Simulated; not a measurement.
A first try at a breakdown of dispersion, smearing and cutoff terms of InSb3, space group Pm-3m, using the program, Python API.

Script `terms_insb3.py`:
```python
"""Taking single terms out of the free energy of InSb3."""

import dft as az
from pymatgen.core import Lattice, Structure
from pymatgen.io.ase import AseAtomsAdaptor

pmg_structure = Structure(
    Lattice([(4.80637, 0.0, 0.0), (0.0, 4.80637, 0.0), (0.0, 0.0, 4.80637)]),
    ["In", "Sb", "Sb", "Sb"],
    [
        (0.0, 0.0, 0.0),
        (0.5, 0.0, 0.5),
        (0.0, 0.5, 0.5),
        (0.5, 0.5, 0.0),
    ],
)
structure = az.Crystal.from_ase(AseAtomsAdaptor.get_atoms(pmg_structure))

calculation = (
    structure.calculation()
    .kpoints(4, 4, 4, center="gamma")
    .occupations("fixed")
)
with_term = calculation.functional("pbe", dispersion="d3bjatm").basis(380).cutoff_correction(530).run(threads=1, backend="cpu").report
without = calculation.functional("pbe").basis(380).run(threads=1, backend="cpu").report
finer = calculation.functional("pbe").basis(530).run(threads=1, backend="cpu").report
removed = az.free_energy_without(with_term, az.EnergyTerm.DISPERSION)
print(f"dispersion term            {with_term['components']['e_disp']:.5f} eV")
print(f"F less dispersion          {removed:.5f} eV, run without it {without['free_energy_ev']:.5f} eV")
print(f"F less smearing term       {az.free_energy_without(without, az.EnergyTerm.SMEARING):.5f} eV")
print(f"estimated gain to 530 eV   {with_term['cutoff_correction']['energy_ev']:.5f} eV, found {finer['free_energy_ev'] - without['free_energy_ev']:.5f} eV")
```

```console
$ python terms_insb3.py
DeckWarning: basis.ecutwfc = 380 eV is below the records' recommended 420 eV, and the density's cutoff is lower with it unless basis.ecutrho_ratio is high enough to keep the records' density cutoff: compare with a run at a higher cutoff
RunWarning: iter 1: σ=0 fill of 29 bands saw a band overlap (occupied 14.2462 eV > unoccupied 9.6602 eV) — on an unconverged iterate often a transient of an unconverged empty band; one that stands at the close is told there (band_overlap_at_count); if the run fails to converge, the spectrum is likely genuinely metallic at σ=0 — use a smearing of finite width or the tetrahedron method (which not every kind of run takes: see the entry of scf.occupations.method in the input reference), with at [...]
RunWarning: a fill by count may have filled part of one level: at k-index 0 the highest filled band, 11.257614 eV, and the lowest empty band, 11.257614 eV, stand 5.151e-14 eV apart, within the solve's uncertainty, 3.162e-4 eV. If they are one level, whatever splits it, however little, can move the result. A smearing (`scf.occupations.method` with a `width`) well over the split that the run's distortions make, where the deck can take one, can fill the level evenly. On an open shell (a free atom, [...]
RunWarning: the bands overlap at the fill by count (29 filled at each k-point of a channel): the highest filled level, 14.375213 eV at k-index 9, stands 4.6719 eV over the lowest empty one, 9.703337 eV at k-index 5, so that a fill of the lowest levels lies lower and no gap is reported. A metal, or a carrier in a host's bands, wants a smearing of finite width or the tetrahedron method (`scf.occupations.method`). A defect's level that its images broaden is meant whole, and this fill is then the [...]
dispersion term            -1.73035 eV
F less dispersion          -25049.88764 eV, run without it -25049.88764 eV
F less smearing term       -25049.88764 eV
estimated gain to 530 eV   -0.00816 eV, found -0.00824 eV
```
(Warnings from the package without file and line, shortened, repeats left out.)

No error stopped it. What is wrong with the input all the same?

The fault: fixed occupations, though the bands overlap at this level of theory. The change:

```diff
--- before
+++ after
@@ -21,3 +21,3 @@
     .kpoints(4, 4, 4, center="gamma")
-    .occupations("fixed")
+    .occupations("fermi_dirac", width=0.05)
 )
```

After the fix:

```console
$ python terms_insb3.py
DeckWarning: basis.ecutwfc = 380 eV is below the records' recommended 420 eV, and the density's cutoff is lower with it unless basis.ecutrho_ratio is high enough to keep the records' density cutoff: compare with a run at a higher cutoff
dispersion term            -1.73035 eV
F less dispersion          -25050.57620 eV, run without it -25050.57620 eV
F less smearing term       -25050.55639 eV
estimated gain to 530 eV   -0.00817 eV, found -0.00825 eV
```
(Warnings from the package without file and line.)

Caveats:
- Absolute energies stand on the zero of these potentials, so only differences at equal settings mean something. A total without «per atom» is that of the whole cell that was run.
- The cutoff lies under the one recommended for these potentials in some of the runs.
- Dispersion corrections can be off by several per cent in the lattices of metals, and by several GPa in the pressure at a fixed cell.
- For a metal this k-point mesh is coarse: on a finer one energies can move by several to tens of meV an atom and pressures by half a GPa or more, differences at one mesh by less.
- The structure comes from a database of computed cells and needn't be a stable or known phase.
- Hardware and time: 8.5 s on 1 thread of Arm Neoverse V1, with other jobs on the host, peak memory 0.51 GiB.
